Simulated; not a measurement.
# The arsenic atom (quartet): density functionals in def2-SVPD, part 2 of 2

Gaussian basis; def2-SVPD, all electrons in the functionals, frozen cores in the correlation of double hybrids and RPA. The steps go on from the part before.

### Step 11. r2SCAN0 (unrestricted)

Contents of in.yaml:

```yaml
crystal:
  periodic: [false, false, false]
  atoms:
    - {symbol: As, position_ang: [0.000000, 0.000000, 0.000000]}
basis:
  gaussian: {orbitals: def2-SVPD}
magnetization: {spin_polarized: true, initial_magnetization: 3}
hamiltonian: {xc: {name: r2SCAN0}}
```

Run with:

```bash
$ dft run in.yaml --threads 1 --pin off --events-out ev --progress --plain --max-ram 2393MiB
```

Standard output (excerpt; [...] marks lines left out):

```text
Functional definition: r2SCAN0
  name "r2SCAN0"
  cite "Bursch, Neugebauer, Ehlert & Grimme, J. Chem. Phys. 156, 134105 (2022) doi:10.1063/5.0086040"
  cite "Furness, Kaplan, Ning, Perdew & Sun, J. Phys. Chem. Lett. 11, 8208 (2020) doi:10.1021/acs.jpclett.0c02405"
  cite "Furness, Kaplan, Ning, Perdew & Sun, J. Phys. Chem. Lett. 11, 9248 (2020) doi:10.1021/acs.jpclett.0c03077"
  parent r2scan
[...]
250 factors; integrals over basis functions are off by at most 1.1e-4 eV
[...]
mean field -60831.62467274 eV, -2235.5209735669 hartree, gradient 3.1e-5 eV, S^2 3.750630; 0 other end points of the search recorded, 0 dependent functions left out
reference -60831.62467828 eV, -2235.5209737706 hartree; 18, 15 occupied and 20, 23 virtual orbitals, 250 factors
Total energy: -60831.62467828 eV, -2235.5209737706 hartree
```

It took 0.99 s on 1 thread of Intel Xeon Platinum 8375C at 2.90GHz, shared host.

From the report: ⟨S²⟩ of the determinant 3.751 (pure quartet: 3.75).

### Step 12. BHLYP (unrestricted)

in.yaml: that of step 11 with these lines changed.

```diff
@@ -7,2 +7,2 @@
 magnetization: {spin_polarized: true, initial_magnetization: 3}
-hamiltonian: {xc: {name: r2SCAN0}}
+hamiltonian: {xc: {name: BHLYP}}
```

Launched as before.

Standard output:

```text
Functional definition: BHLYP
  name "BHLYP"
  cite "Becke, J. Chem. Phys. 98, 1372 (1993) doi:10.1063/1.464304"
  cite "Becke, Phys. Rev. A 38, 3098 (1988) doi:10.1103/PhysRevA.38.3098"
  cite "Lee, Yang & Parr, Phys. Rev. B 37, 785 (1988) doi:10.1103/PhysRevB.37.785"
  parameter a = 0.5
  exchange = (1 - a)*b88_x + a*exact_x
  correlation = lyp_c
250 factors; integrals over basis functions are off by at most 1.1e-4 eV
mean field evaluation 1: about -60831.6959 eV, gradient 2.0e0 eV
mean field evaluation 2: about -60831.7203 eV, gradient 4.4e-1 eV
mean field evaluation 4: about -60831.7207 eV, gradient 4.4e-1 eV
mean field evaluation 8: about -60831.7219 eV, gradient 3.8e-3 eV
mean field -60831.72187156 eV, -2235.5245455580 hartree, gradient 8.2e-6 eV, S^2 3.750536; 0 other end points of the search recorded, 0 dependent functions left out
reference -60831.72196011 eV, -2235.5245488120 hartree; 18, 15 occupied and 20, 23 virtual orbitals, 250 factors
Total energy: -60831.72196011 eV, -2235.5245488120 hartree
```

Wall time 0.57 s (1 thread of Intel Xeon Platinum 8375C at 2.90GHz, shared host).

From the report: ⟨S²⟩ of the determinant 3.751 (pure quartet: 3.75).

### Step 13. CAM-B3LYP (unrestricted)

in.yaml: that of step 12 with these lines changed.

```diff
@@ -7,2 +7,2 @@
 magnetization: {spin_polarized: true, initial_magnetization: 3}
-hamiltonian: {xc: {name: BHLYP}}
+hamiltonian: {xc: {name: CAM-B3LYP}}
```

Launched as before.

Standard output (excerpt; [...] marks lines left out):

```text
Functional definition: CAM-B3LYP
  name "CAM-B3LYP"
  cite "Yanai, Tew & Handy, Chem. Phys. Lett. 393, 51 (2004) doi:10.1016/j.cplett.2004.06.011"
  cite "Iikura, Tsuneda, Yanai & Hirao, J. Chem. Phys. 115, 3540 (2001) doi:10.1063/1.1383587"
  cite "Becke, Phys. Rev. A 38, 3098 (1988) doi:10.1103/PhysRevA.38.3098"
  cite "Lee, Yang & Parr, Phys. Rev. B 37, 785 (1988) doi:10.1103/PhysRevB.37.785"
  cite "Vosko, Wilk & Nusair, Can. J. Phys. 58, 1200 (1980) doi:10.1139/p80-159"
[...]
  # Exact exchange under (alpha + beta erf(omega r))/r, Becke's under what is left of 1/r.
[...]
250 factors; integrals over basis functions are off by at most 1.1e-4 eV
76 factors; integrals over basis functions are off by at most 4.8e-5 eV
[...]
mean field -60835.26530802 eV, -2235.6547644458 hartree, gradient 4.7e-6 eV, S^2 3.750432; 0 other end points of the search recorded, 0 dependent functions left out
reference -60835.26537557 eV, -2235.6547669284 hartree; 18, 15 occupied and 20, 23 virtual orbitals, 250 factors
Total energy: -60835.26537557 eV, -2235.6547669284 hartree
```

Run time: 0.6 s. Hardware: 1 thread of Intel Xeon Platinum 8375C at 2.90GHz, shared host.

From the report: ⟨S²⟩ of the determinant 3.750 (pure quartet: 3.75).

### Step 14. wB97X-V (unrestricted)

in.yaml: that of step 13 with these lines changed.

```diff
@@ -7,2 +7,2 @@
 magnetization: {spin_polarized: true, initial_magnetization: 3}
-hamiltonian: {xc: {name: CAM-B3LYP}}
+hamiltonian: {xc: {name: wB97X-V}}
```

Launched as before.

Standard output (excerpt; [...] marks lines left out):

```text
Functional definition: wB97X-V
  name "wB97X-V"
  cite "Mardirossian & Head-Gordon, Phys. Chem. Chem. Phys. 16, 9904 (2014) doi:10.1039/C3CP54374A"
  cite "Becke, J. Chem. Phys. 107, 8554 (1997) doi:10.1063/1.475007"
  cite "Vydrov & Van Voorhis, J. Chem. Phys. 133, 244103 (2010) doi:10.1063/1.3521275"
[...]
      + integral(e_c_pw_opposite_spin*poly(b97_u_opposite, cos0, cos1)) + vv10(b, c)
250 factors; integrals over basis functions are off by at most 1.1e-4 eV
74 factors; integrals over basis functions are off by at most 1.9e-4 eV
[...]
mean field -60826.14269318 eV, -2235.3195145342 hartree, gradient 2.9e-5 eV, S^2 3.750389; 0 other end points of the search recorded, 0 dependent functions left out
reference -60826.14269288 eV, -2235.3195145228 hartree; 18, 15 occupied and 20, 23 virtual orbitals, 250 factors
Total energy: -60826.14269288 eV, -2235.3195145228 hartree
```

Wall time 1.5 s (1 thread of Intel Xeon Platinum 8375C at 2.90GHz, shared host).

From the report: ⟨S²⟩ of the determinant 3.750 (pure quartet: 3.75).

### Step 15. wB97M-V (unrestricted)

in.yaml: that of step 14 with these lines changed.

```diff
@@ -7,2 +7,3 @@
 magnetization: {spin_polarized: true, initial_magnetization: 3}
-hamiltonian: {xc: {name: wB97X-V}}
+hamiltonian: {xc: {name: wB97M-V}}
+output: {orbitals: {seedname: orbitals}}
```

Same command.

Standard output (excerpt; [...] marks lines left out):

```text
Functional definition: wB97M-V
  name "wB97M-V"
  cite "Mardirossian & Head-Gordon, J. Chem. Phys. 144, 214110 (2016) doi:10.1063/1.4952647"
  cite "Becke, J. Chem. Phys. 107, 8554 (1997) doi:10.1063/1.475007"
  cite "Vydrov & Van Voorhis, J. Chem. Phys. 133, 244103 (2010) doi:10.1063/1.3521275"
  # Of w^i u^j: cxij and so on, Table III.
[...]
  gx(w, u) = 1 - cx + cx01*u + cx10*w
  gss(w, u) = css00 + css04*u^4 + css10*w + css20*w^2 + css43*w^4*u^3
  gos(w, u) = cos00 + cos10*w + (cos20 + cos21*u)*w^2 + (cos60 + cos61*u)*w^6
[...]
      + integral(e_c_pw_mod_opposite_spin*gos(b97_w_opposite, b97_u_opposite)) + vv10(b, c)
250 factors; integrals over basis functions are off by at most 1.1e-4 eV
74 factors; integrals over basis functions are off by at most 1.9e-4 eV
[...]
mean field -60828.71286425 eV, -2235.4139665787 hartree, gradient 2.3e-5 eV, S^2 3.750513; 0 other end points of the search recorded, 0 dependent functions left out
reference -60828.71288991 eV, -2235.4139675215 hartree; 18, 15 occupied and 20, 23 virtual orbitals, 250 factors
Total energy: -60828.71288991 eV, -2235.4139675215 hartree
```

It took 1.8 s on 1 thread of Intel Xeon Platinum 8375C at 2.90GHz, shared host.

From the report: ⟨S²⟩ of the determinant 3.751 (pure quartet: 3.75).

### Step 16. HSE06 (unrestricted)

in.yaml: that of step 15 with these lines changed.

```diff
@@ -7,3 +7,2 @@
 magnetization: {spin_polarized: true, initial_magnetization: 3}
-hamiltonian: {xc: {name: wB97M-V}}
-output: {orbitals: {seedname: orbitals}}
+hamiltonian: {xc: {name: HSE06}}
```

Launched as before.

Standard output (excerpt; [...] marks lines left out):

```text
Functional definition: HSE06
  name "HSE06"
  cite "Heyd, Scuseria & Ernzerhof, J. Chem. Phys. 118, 8207 (2003) doi:10.1063/1.1564060"
  cite "Krukau, Vydrov, Izmaylov & Scuseria, J. Chem. Phys. 125, 224106 (2006) doi:10.1063/1.2404663"
  cite "Heyd & Scuseria, J. Chem. Phys. 120, 7274 (2004) doi:10.1063/1.1668634"
  cite "Ernzerhof & Perdew, J. Chem. Phys. 109, 3313 (1998) doi:10.1063/1.476928"
  cite "Perdew, Burke & Ernzerhof, Phys. Rev. Lett. 77, 3865 (1996) doi:10.1103/PhysRevLett.77.3865"
  parent pbe
[...]
  # The whole range is PBE's own exchange, as in plane waves. The composition of these papers is wPBEh.
[...]
250 factors; integrals over basis functions are off by at most 1.1e-4 eV
26 factors; integrals over basis functions are off by at most 1.7e-5 eV
[...]
mean field -60824.71839530 eV, -2235.2671725523 hartree, gradient 4.6e-5 eV, S^2 3.750562; 0 other end points of the search recorded, 0 dependent functions left out
reference -60824.71841341 eV, -2235.2671732178 hartree; 18, 15 occupied and 20, 23 virtual orbitals, 250 factors
Total energy: -60824.71841341 eV, -2235.2671732178 hartree
```

It took 0.6 s on 1 thread of Intel Xeon Platinum 8375C at 2.90GHz, shared host.

From the report: ⟨S²⟩ of the determinant 3.751 (pure quartet: 3.75).

### Step 17. B2PLYP (unrestricted)

in.yaml: that of step 16 with these lines changed.

```diff
@@ -7,2 +7,3 @@
 magnetization: {spin_polarized: true, initial_magnetization: 3}
-hamiltonian: {xc: {name: HSE06}}
+hamiltonian: {xc: {name: B2PLYP}}
+correlation: {electrons: outside_noble_gas}
```

Launched as before.

Standard output (excerpt; [...] marks lines left out):

```text
Functional definition: B2PLYP
  name "B2PLYP"
  cite "Grimme, J. Chem. Phys. 124, 034108 (2006) doi:10.1063/1.2148954"
  cite "Becke, Phys. Rev. A 38, 3098 (1988) doi:10.1103/PhysRevA.38.3098"
  cite "Lee, Yang & Parr, Phys. Rev. B 37, 785 (1988) doi:10.1103/PhysRevB.37.785"
[...]
250 factors; integrals over basis functions are off by at most 1.1e-4 eV
[...]
mean field -60820.19804494 eV, -2235.1010527408 hartree, gradient 7.9e-7 eV, S^2 3.750624; 0 other end points of the search recorded, 0 dependent functions left out
14 core orbitals not correlated: weight in the atoms' cores, before any rotation towards them, 1.000 or more for the frozen orbitals, at most 0.000 for the correlated occupied ones
reference -60820.19812830 eV, -2235.1010558041 hartree; 4, 1 occupied and 20, 23 virtual orbitals, 250 factors
second order -1.96928378 eV of doubles, -0.00000000 eV of singles
Total energy: -60820.72983492 eV, -2235.1205956620 hartree
```

It took 0.57 s on 1 thread of Intel Xeon Platinum 8375C at 2.90GHz, shared host.

From the report: ⟨S²⟩ of the determinant 3.751 (pure quartet: 3.75).

### Step 18. PBE-QIDH (unrestricted)

in.yaml: that of step 17 with these lines changed.

```diff
@@ -7,3 +7,3 @@
 magnetization: {spin_polarized: true, initial_magnetization: 3}
-hamiltonian: {xc: {name: B2PLYP}}
+hamiltonian: {xc: {name: PBE-QIDH}}
 correlation: {electrons: outside_noble_gas}
```

Launched as before.

Standard output (excerpt; [...] marks lines left out):

```text
Functional definition: PBE-QIDH
  name "PBE-QIDH"
  cite "Brémond, Sancho-García, Pérez-Jiménez & Adamo, J. Chem. Phys. 141, 031101 (2014) doi:10.1063/1.4890314"
  cite "Perdew, Burke & Ernzerhof, Phys. Rev. Lett. 77, 3865 (1996) doi:10.1103/PhysRevLett.77.3865"
[...]
250 factors; integrals over basis functions are off by at most 1.1e-4 eV
[...]
mean field -60813.90503491 eV, -2234.8697888877 hartree, gradient 3.1e-6 eV, S^2 3.750748; 0 other end points of the search recorded, 0 dependent functions left out
14 core orbitals not correlated: weight in the atoms' cores, before any rotation towards them, 1.000 or more for the frozen orbitals, at most 0.000 for the correlated occupied ones
reference -60813.90504027 eV, -2234.8697890845 hartree; 4, 1 occupied and 20, 23 virtual orbitals, 250 factors
second order -1.81690209 eV of doubles, -0.00000000 eV of singles
Total energy: -60814.51067430 eV, -2234.8920457246 hartree
```

Wall time 0.57 s (1 thread of Intel Xeon Platinum 8375C at 2.90GHz, shared host).

From the report: ⟨S²⟩ of the determinant 3.751 (pure quartet: 3.75).

### Step 19. RPA-PBE

Contents of in.yaml:

```yaml
crystal:
  periodic: [false, false, false]
  atoms:
    - {symbol: As, position_ang: [0.000000, 0.000000, 0.000000]}
basis:
  gaussian: {orbitals: def2-SVPD}
magnetization: {spin_polarized: true, initial_magnetization: 3}
hamiltonian: {xc: {name: PBE}}
correlation: {method: rpa, electrons: outside_noble_gas}
```

Launched as before.

Standard output:

```text
Functional definition: PBE
  name "PBE"
  cite "Perdew, Burke & Ernzerhof, Phys. Rev. Lett. 77, 3865 (1996) doi:10.1103/PhysRevLett.77.3865"
  parent pbe
  parameter kappa = 0.804
  parameter beta = 0.06672455060314922
  exchange = pbe_x(kappa = kappa, mu = beta*pi^2/3)
  correlation = pbe_c(beta = beta)
250 factors; integrals over basis functions are off by at most 1.1e-4 eV
mean field evaluation 1: about -60822.6930 eV, gradient 6.1e0 eV
mean field evaluation 2: about -60822.6930 eV, gradient 6.1e0 eV
mean field evaluation 4: about -60822.7684 eV, gradient 5.7e-1 eV
mean field evaluation 8: about -60822.7693 eV, gradient 3.1e-4 eV
mean field -60822.76925177 eV, -2235.1955428487 hartree, gradient 3.0e-7 eV, S^2 3.750498; 0 other end points of the search recorded, 0 dependent functions left out
14 core orbitals not correlated: weight in the atoms' cores, before any rotation towards them, 1.000 or more for the frozen orbitals, at most 0.000 for the correlated occupied ones
reference -60787.72024996 eV, -2233.9075157893 hartree; 4, 1 occupied and 20, 23 virtual orbitals, 250 factors
Total energy: -60790.91396252 eV, -2234.0248825613 hartree
```

Wall time 0.39 s (1 thread of Intel Xeon Platinum 8375C at 2.90GHz, shared host).

From the report: ⟨S²⟩ of the determinant 3.750 (pure quartet: 3.75).

### Step 20. Side by side

```
functional  energy (eV)   ⟨S²⟩    time
     SPW92  -60741.8844  3.750  0.21 s
       PBE  -60822.7693  3.750  0.33 s
      BLYP  -60833.2480  3.750  0.39 s
    revPBE  -60827.2294  3.751  0.33 s
    r2SCAN  -60831.8995  3.751  0.81 s
    B97M-V  -60820.7283  3.752   1.2 s
      PBE0  -60824.6520  3.751  0.48 s
     B3LYP  -60833.0480  3.750  0.51 s
   r2SCANh  -60831.7865  3.751   1.1 s
   r2SCAN0  -60831.6247  3.751  0.99 s
     BHLYP  -60831.7220  3.751  0.57 s
 CAM-B3LYP  -60835.2654  3.750   0.6 s
   wB97X-V  -60826.1427  3.750   1.5 s
   wB97M-V  -60828.7129  3.751   1.8 s
     HSE06  -60824.7184  3.751   0.6 s
    B2PLYP  -60820.7298  3.751  0.57 s
  PBE-QIDH  -60814.5107  3.751  0.57 s
   RPA-PBE  -60790.9140  3.750  0.39 s
```

Orbital levels of the runs that wrote orbitals: PBE HOMO -5.78, LUMO -3.42 eV; PBE0 HOMO -7.02, LUMO -2.41 eV; wB97M-V HOMO -8.97, LUMO -0.37 eV.

### Step 21. What came out

This closing draws on all 2 parts.

```
                quantity                        value
spread of total energies                      93.4 eV
       quickest, slowest  SPW92 0.21 s, wB97M-V 1.8 s
```

**Reading.** Total energies of different functionals can't be ranked; only differences within one functional count. These atomic energies are the zero for atomisation energies at the same level.
